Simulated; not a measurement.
# CdPbO3: further runs on a relaxed guess

Aim: for this structure of CdPbO3, compute bands, density of states and charges, tighten the relaxation, test it by its phonons and repeat the electronic structure at other levels of theory.

Computed with an electronic-structure code (DFT PBE, scalar-relativistic, plane waves, PAW, unless a step names another level, unless a step's input says otherwise).

1 further run of the same task is left out (set aside as unsound or not needed). Runs told in other sessions of the task aren't counted.

## 1. The starting structure

Symmetry: P4mm, No. 99, tetragonal system. Conventional cell: a = 3.949 Å, b = 3.949 Å, c = 5.342 Å, α = 90.00°, β = 90.00°, γ = 90.00°. Around Cd (site symmetry 4mm) lie 4 O at 2.32 Å. Around Pb (site symmetry 4mm) lie 5 O at 2.05 to 2.19 Å. O (site symmetry 2mm) has 2 Pb at 2.19 Å and 2 Cd at 2.32 Å in its first shell of neighbours. O (site symmetry 4mm) is surrounded by 1 Pb at 2.05 Å.

Coordinates:

```
CELL_PARAMETERS angstrom
3.94945 0.00000 0.00000
0.00000 3.94945 0.00000
0.00000 0.00000 5.34203
ATOMIC_POSITIONS crystal
Cd 0.50000 0.50000 0.32816
Pb 0.00000 0.00000 0.92574
O 0.50000 0.00000 0.10167
O 0.00000 0.50000 0.10167
O 0.00000 0.00000 0.54275
```

The cell was relaxed beforehand at this level, from a generated guess; it needn't be the stable form of this composition. At a tolerance of 0.05 Å it has space group P4mm (No. 99); it has 16.67 Å³/atom, an uncorrected energy of -0.68 eV/atom over the elements.

## 2. Static run: bands, density of states and charges

File input.yaml:

```yaml
crystal:
  lattice:
    - [3.9494540432, 0.0, 0.0]
    - [0.0, 3.9494540432, 0.0]
    - [0.0, 0.0, 5.3420254371]
  atoms:
    - { symbol: Cd, position: [0.5, 0.5, 0.3281626542] }
    - { symbol: Pb, position: [0.0, 0.0, 0.9257403482] }
    - { symbol: O, position: [0.5, 0.0, 0.1016732107] }
    - { symbol: O, position: [0.0, 0.5, 0.1016732107] }
    - { symbol: O, position: [0.0, 0.0, 0.5427505863] }
basis:
  ecutwfc: 420
kpoints:
  mp_grid: { grid: [10, 10, 8] }
  band_path:
    path:
      - [[0.0, 0.0, 0.0], [0.0, 0.5, 0.0], [0.5, 0.5, 0.0], [0.0, 0.0, 0.0], [0.0, 0.0, 0.5], [0.0, 0.5, 0.5], [0.5, 0.5, 0.5], [0.0, 0.0, 0.5]]
      - [[0.0, 0.5, 0.0], [0.0, 0.5, 0.5]]
      - [[0.5, 0.5, 0.0], [0.5, 0.5, 0.5]]
    npoints: 14
hamiltonian:
  xc: pbe
scf:
  occupations: { method: gaussian, width: 0.1 }
  n_extra_bands: 12
output:
  forces: true
  stress: true
  eigenvalues: true
  populations: true
  dos: { projected: true, de: 0.02, nscf_kmesh: { grid: [12, 12, 10] } }
  bader: true
  write_density: true
  write_potential: true
  elf: true
  volumetric_format: npy
```

On the command line:

```bash
> dft run input.yaml --threads 1 --pin off --max-ram 2560MiB --backend cpu --events-out ev --progress --plain --runs-dir out
```

The log of the run:

```text
Warning: RAYON_NUM_THREADS=1 ignored (pool sized by the plan → 1); use --threads N
scf.n_extra_bands = 12 over 26 filled bands (N_el = 52.0): the run solves 38 bands
Engine: dft, aarch64-unknown-linux-gnu
Pseudopotentials: kind: paw
Pseudopotential: Cd, paw, valence charge 20, recommended cutoff 420 eV (normal), Cd.paw
Pseudopotential: Pb, paw, valence charge 14, recommended cutoff 420 eV (normal), Pb.paw
Pseudopotential: O, paw, valence charge 6, recommended cutoff 420 eV (normal), O.paw
Functional definition: PBE
  parameter kappa = 0.804
  parameter beta = 0.06672455060314922
  exchange = pbe_x(kappa = kappa, mu = beta*pi^2/3)
  correlation = pbe_c(beta = beta)
Crystal: 5 atoms, lattice volume = 83.326 Å³
Basis set: ecut = 420 eV, 1625 PW (Γ), exchange–correlation on 54×54×72 points (8 copies of the dense FFT grid, shifted against one another)
Bands: 38, of which v1, the nominal top of the filled ones, is band 26 counted from 1 (25 counted from 0)
Symmetry: 8 space group operations
Space group: P4mm (ITA 99), of the structure as read, at distance tolerance 4.4e-5 Å
k-points: 105 of 800 (time reversal used)
Non-local potential: Cd, projectors of the file, l = 0: 3, l = 1: 2, l = 2: 2, l = 3: 1
Non-local potential: Pb, projectors of the file, l = 0: 2, l = 1: 2, l = 2: 2, l = 3: 2
Non-local potential: O, projectors of the file, l = 0: 2, l = 1: 2, l = 2: 1
PAW form: soft (Blöchl's): semilocal exchange-correlation on the pseudo side does not see the compensation charge
PAW one-centre angular grid: Cd, 590 points (default); XC on 64 Gauss nodes
PAW one-centre angular grid: Pb, 590 points (default); XC on 64 Gauss nodes
PAW one-centre angular grid: O, 110 points (default); XC on 64 Gauss nodes
Initial density: superposition of atomic densities (neutral atoms: chi_scale 0, normalization atom), corrected by the library's trained network
Initial wavefunctions: pseudopotential atomic-orbital guess
Functional: x = pbe(κ = 0.804, μ = 0.2195149727645171), c = pbe(β = 0.06672455060314922)
SCF iter   1: F=—  HF=-21859.196093 eV  |F-HF|=—  |Δ(HF+E_count)|=         —  Δρ=4.23e-3  dr2=1.43e-2  ethr=1.77e-3  ⟨swp⟩=6.1  Hψ=17543  notcnv=0  defer=269
preconditioner: auto → Resta (q_TF=auto, 2.522 Å⁻¹)  ε∞=3.4  [insulator: Δε(μ)=0.164 eV  Ē_g=17.587 eV  σ=0.100 eV  W_gap=0.59  n_scr=20 (ndim 8)  ℏωp=27.0 eV  f_vac=0.126  D(μ)=0.38/eV (n_scr^D=0)  ε∞_Penn≈3.4]
SCF iter   2: F=—  HF=-21859.196521 eV  |F-HF|=—  |Δ(HF+E_count)|=   4.28e-4  Δρ=3.68e-3  dr2=8.97e-3  ethr=2.74e-5  ⟨swp⟩=2.1  Hψ=6497  notcnv=0  defer=304
preconditioner: auto → Kerker (q_TF=auto, 2.522 Å⁻¹)  [metal: Δε(μ)=0.052 eV  Ē_g=17.589 eV  σ=0.100 eV  W_gap=0.29  n_scr=20 (ndim 8)  ℏωp=27.0 eV  f_vac=0.127  D(μ)=0.32/eV (n_scr^D=0)]
SCF iter   3: F=—  HF=-21859.195546 eV  |F-HF|=—  |Δ(HF+E_count)|=   9.75e-4  Δρ=1.45e-3  dr2=1.59e-3  ethr=1.72e-5  ⟨swp⟩=2.0  Hψ=3801  notcnv=0  defer=304
SCF iter   4: F=—  HF=-21859.195561 eV  |F-HF|=—  |Δ(HF+E_count)|=   1.55e-5  Δρ=3.78e-4  dr2=1.85e-4  ethr=3.05e-6  ⟨swp⟩=2.4  Hψ=5541  notcnv=0  defer=304
SCF iter   5: F=—  HF=-21859.195643 eV  |F-HF|=—  |Δ(HF+E_count)|=   8.11e-5  Δρ=1.39e-4  dr2=2.32e-5  ethr=3.55e-7  ⟨swp⟩=2.1  Hψ=4505  notcnv=0  defer=304
SCF iter   6: F=—  HF=-21859.195609 eV  |F-HF|=—  |Δ(HF+E_count)|=   3.31e-5  Δρ=6.36e-5  dr2=5.07e-6  ethr=4.47e-8  ⟨swp⟩=2.0  Hψ=4616  notcnv=0  defer=304
SCF iter   7: F=—  HF=-21859.195615 eV  |F-HF|=—  |Δ(HF+E_count)|=   5.59e-6  Δρ=2.86e-5  dr2=1.28e-6  ethr=9.76e-9  ⟨swp⟩=2.0  Hψ=4827  notcnv=0  defer=304
SCF iter   8: F=—  HF=-21859.195616 eV  |F-HF|=—  |Δ(HF+E_count)|=   1.41e-6  Δρ=1.05e-5  dr2=2.83e-7  ethr=2.47e-9  ⟨swp⟩=2.0  Hψ=4595  notcnv=0  defer=304
SCF iter   9: F=-21859.195617 eV  HF=-21859.195617 eV  |F-HF|=8.36e-9  |Δ(HF+E_count)|=   1.91e-7  Δρ=4.14e-6  dr2=3.41e-8  ethr=1.92e-10  ⟨swp⟩=16.7  Hψ=33423  notcnv=0
SCF 1 converged in 9 iterations: F = -21859.195617 eV  dr2 = 3.41e-8
NSCF: frozen V_eff on 129 k-points
NSCF: frozen V_eff on 168 k-points
SCF converged after 9 iterations
Free energy (F): -21859.195617 eV
Harris-Foulkes:  -21859.195617 eV  (|F-HF|=8.36e-9)
Internal energy: -21859.193894 eV  (E = F + TS)
E sigma→0 (E₀):  -21859.194756 eV
Entropy (-TS):   -0.001722 eV (-0.344 meV/atom)
Fermi energy:    7.289402 eV
--- Per-component energies (eV) ---
  E_band       = -556.791574
  E_kinetic    = 1315.530145
  E_local      = -6056.581867  (includes V_loc(G=0)·N_el)
  E_nonlocal   = 534.893379
  E_hartree    = 2639.206710
  E_xc         = -612.240886
  E_vxc        = -628.406579  (∫ρ·V_xc dr)
  E_paw        = -14974.570631  (= ΣΔE_a)
  E_vpaw       = -1000.638912  (= ΣTr[D̂ρ^β])
  E_aug_tail   = 0.007116  (compensation charges beyond the density's cutoff)
  E_ewald      = -4705.437860
  E_smearing   = -0.001722  (= −TS)
  E_closure    = -0.000000  (closes the sum)
  Σ components = -21859.195617   (vs F -21859.195617, Δ=0.00e0)
--- Forces (eV/Å), atoms counted from 1 ---
  atom   1  Cd    -0.00000000     0.00000000     0.00054022
  atom   2  Pb     0.00000000     0.00000000     0.00273563
  atom   3  O      0.00000000     0.00000000    -0.00085452
  atom   4  O      0.00000000     0.00000000    -0.00085452
  atom   5  O     -0.00000000     0.00000000    -0.00150086
  max |Σ_I F_I| component: 6.60e-5 eV/Å
--- Stress (GPa, compression-positive) ---
        0.010697       0.000000      -0.000000
        0.000000       0.010697       0.000000
       -0.000000       0.000000       0.013769
  P = ⅓ Tr σ = 0.0117 GPa (0.117 kbar)
--- Band table (eV; the first three rows and the last of 105) ---
  k-point 0: bands = ["-93.2692", "-54.4265", "-54.3222", "-54.3222", "-10.7408", "-10.3572", "-9.8679", "-8.3071", "-8.3071", "-8.1529", "-6.9387", "-6.7089", "0.2771", "0.3828", "0.3828", "0.7838", "0.8991", "1.6269", "3.6637", "3.6637", "6.0221", "6.3904", "6.3904", "6.4697", "6.5567", "6.8230", "6.8230", "9.6294", "14.2350", "15.3460", "15.6416", "15.6416", "17.4510", "18.3995", "18.3995", "19.6513", "22.8152", "22.9273"]
  k-point 1: bands = ["-93.2692", "-54.4265", "-54.3222", "-54.3222", "-10.7399", "-10.3570", "-9.8493", "-8.3074", "-8.3074", "-8.1528", "-6.9799", "-6.7092", "0.3179", "0.3787", "0.3787", "0.7831", "0.8991", "1.6280", "3.6940", "3.6940", "5.6052", "6.3715", "6.3715", "6.5552", "6.8025", "6.8025", "6.9813", "9.6626", "13.8654", "15.5626", "15.6503", "15.6503", "17.5257", "18.4361", "18.4361", "19.4979", "22.8295", "23.2412"]
  k-point 2: bands = ["-93.2692", "-54.4265", "-54.3222", "-54.3222", "-10.7379", "-10.3565", "-9.8024", "-8.3081", "-8.3081", "-8.1528", "-7.0804", "-6.7101", "0.3690", "0.3690", "0.4176", "0.7815", "0.8990", "1.6285", "3.7705", "3.7705", "5.1560", "6.3150", "6.3150", "6.5523", "6.7610", "6.7610", "7.6943", "9.7297", "13.2553", "15.6699", "15.6699", "15.6717", "17.7224", "18.5284", "18.5284", "19.4133", "22.8661", "22.9563"]
  k-point 104: bands = ["-93.2691", "-54.4264", "-54.3228", "-54.3228", "-10.2180", "-10.2180", "-9.7383", "-8.3031", "-8.2487", "-7.4978", "-7.4978", "-7.1629", "-1.3875", "0.7457", "0.7482", "0.8416", "0.8416", "1.1044", "2.9503", "4.2359", "4.2359", "5.2545", "6.5947", "6.7118", "6.7118", "7.2579", "10.0371", "10.1450", "13.3274", "13.3274", "15.9167", "16.1777", "16.1777", "16.8378", "20.6945", "22.4311", "22.4311", "23.1464"]
--- Löwdin populations: 5 sites ---
  site symbol       q [e]
     0     Cd     18.5417
     1     Pb     12.6193
     2      O      6.8588
     3      O      6.8588
     4      O      6.8160
  spilling = 0.005873 (of n_electrons = 52.000000)
--- Bader charges: 5 sites ---
  site symbol  charge [e]  shift [e]
     0     Cd      1.2650     0.0022
     1     Pb      1.8802     0.0030
     2      O     -1.0681     0.0004
     3      O     -1.0681     0.0004
     4      O     -1.0092     0.0016
  estimated error of the sums over rays = 2.7e-4 e
```

Wall time 4 min (1 thread of Arm Neoverse N1, shared host); peak memory 0.6 GiB.

By site:

```tsv
atom	Löwdin electrons	Bader charge (e)	Bader volume (Å³)
Cd1	18.54	+1.26	18.8
Pb2	12.62	+1.88	18.6
O3	6.86	-1.07	13.3
O4	6.86	-1.07	13.3
O5	6.82	-1.01	19.2
```

The Löwdin counts miss 0.31 of the 52 electrons, which the atomic orbitals do not span, so they are no charges.

From bands.tsv, the levels nearest the Fermi level at the path's corners, in eV from the Fermi level:

```tsv
point	band 23	band 24	band 25	band 26	band 27	band 28	band 29	band 30
Γ	-0.90	-0.82	-0.73	-0.47	-0.47	2.34	6.95	8.06
X	-1.44	-1.35	-1.04	-0.43	2.37	3.73	6.47	6.77
M	-1.26	-1.26	-0.69	-0.03	3.28	3.32	6.14	6.14
Γ	-0.90	-0.82	-0.73	-0.47	-0.47	2.34	6.95	8.06
Z	-1.08	-0.74	-0.57	-0.57	1.35	2.41	5.32	8.05
R	-1.80	-1.42	-0.83	-0.56	2.77	3.91	5.49	6.78
A	-0.69	-0.58	-0.58	-0.03	2.75	2.86	6.04	6.04
Z	-1.08	-0.74	-0.57	-0.57	1.35	2.41	5.32	8.05
X	-1.44	-1.35	-1.04	-0.43	2.37	3.73	6.47	6.77
R	-1.80	-1.42	-0.83	-0.56	2.77	3.91	5.49	6.78
M	-1.26	-1.26	-0.69	-0.03	3.28	3.32	6.14	6.14
A	-0.69	-0.58	-0.58	-0.03	2.75	2.86	6.04	6.04
```

Counts of states by energy window (eV from the Fermi level), total and by projection:

```csv
from,to,total,Cd 5s,Cd 4d,Pb 6s,Pb 6p,O 2p
-8,-7,0.80,0.00,0.19,0.26,0.01,0.28
-7,-6,10.70,0.01,9.17,0.49,0.04,0.82
-6,-5,0.29,0.00,0.06,0.11,0.00,0.08
-5,-4,0.21,0.04,0.01,0.00,0.00,0.16
-4,-3,3.67,0.27,0.17,0.02,0.42,2.66
-3,-2,2.97,0.12,0.09,0.02,0.27,2.32
-2,-1,4.13,0.03,0.09,0.01,0.14,3.68
-1,0,5.03,0.02,0.12,0.00,0.04,4.74
0,1,0.14,0.02,0.00,0.03,0.01,0.08
1,2,0.49,0.04,0.00,0.12,0.03,0.26
2,3,1.62,0.18,0.00,0.45,0.10,0.78
3,4,1.74,0.82,0.00,0.12,0.09,0.49
4,5,0.00,0.00,0.00,0.00,0.00,0.00
5,6,0.72,0.06,0.00,0.01,0.40,0.10
```

A further 24 or so states lie below the table's range.

Density in a lattice plane of the grid's cell (edges 3.95 and 5.34 Å, at 0.000 of the third edge), which holds Pb and O.

Values in e/Å³, 12 rows by 8 columns:
```
10.35  4.66  0.67  0.30  0.35  0.30  0.67  4.66
 4.74  2.34  0.40  0.10  0.07  0.10  0.40  2.34
 1.02  0.62  0.18  0.05  0.03  0.05  0.18  0.62
 1.46  0.75  0.17  0.04  0.02  0.04  0.17  0.75
 5.85  2.57  0.28  0.05  0.02  0.05  0.28  2.57
 6.11  2.55  0.26  0.05  0.03  0.05  0.26  2.55
 1.27  0.59  0.13  0.05  0.04  0.05  0.13  0.59
 0.13  0.10  0.06  0.08  0.12  0.08  0.06  0.10
 0.05  0.05  0.10  0.40  0.82  0.40  0.10  0.05
 0.19  0.15  0.27  1.90  5.13  1.90  0.27  0.15
 1.31  0.72  0.48  2.95  7.27  2.95  0.48  0.72
 6.15  2.94  0.62  1.13  2.46  1.13  0.62  2.94
```
Columns run along the first of these edges and rows up along the second, over one cell in 8 and 12 even steps from the bottom left corner. Atoms in the plane (fractional): Pb at (0.00, 0.93), O at (0.50, 0.10), O at (0.00, 0.54).

ELF in the same plane.

Ten even steps from '0' (0.00) to '9' (0.84):
```
000232468886423200
000343235553234300
002343212221234320
223432110001123432
333322100000122333
554432100000123445
888753200000235788
579985310001358997
369996310001369996
689986200000268998
999973100000137999
887631000000013678
543200011211000234
000000135553100000
000002578987520000
110124799999742101
322136897679863122
443236885358863234
233324897679842333
002333699999633320
```
Columns run along the first of these edges and rows up along the second, over one cell in 18 and 20 even steps from the bottom left corner. Atoms in the plane (fractional): Pb at (0.00, 0.93), O at (0.50, 0.10), O at (0.00, 0.54).

Both are smooth fields of the valence electrons: close to the nuclei they are not physical.

The highest ELF values outside the cores: 0.86 beside O, off the lines to its neighbours, 0.6 Å from O; 0.85 in the shell around O, 0.6 Å from O.

(Continued in part 2 of 3.)
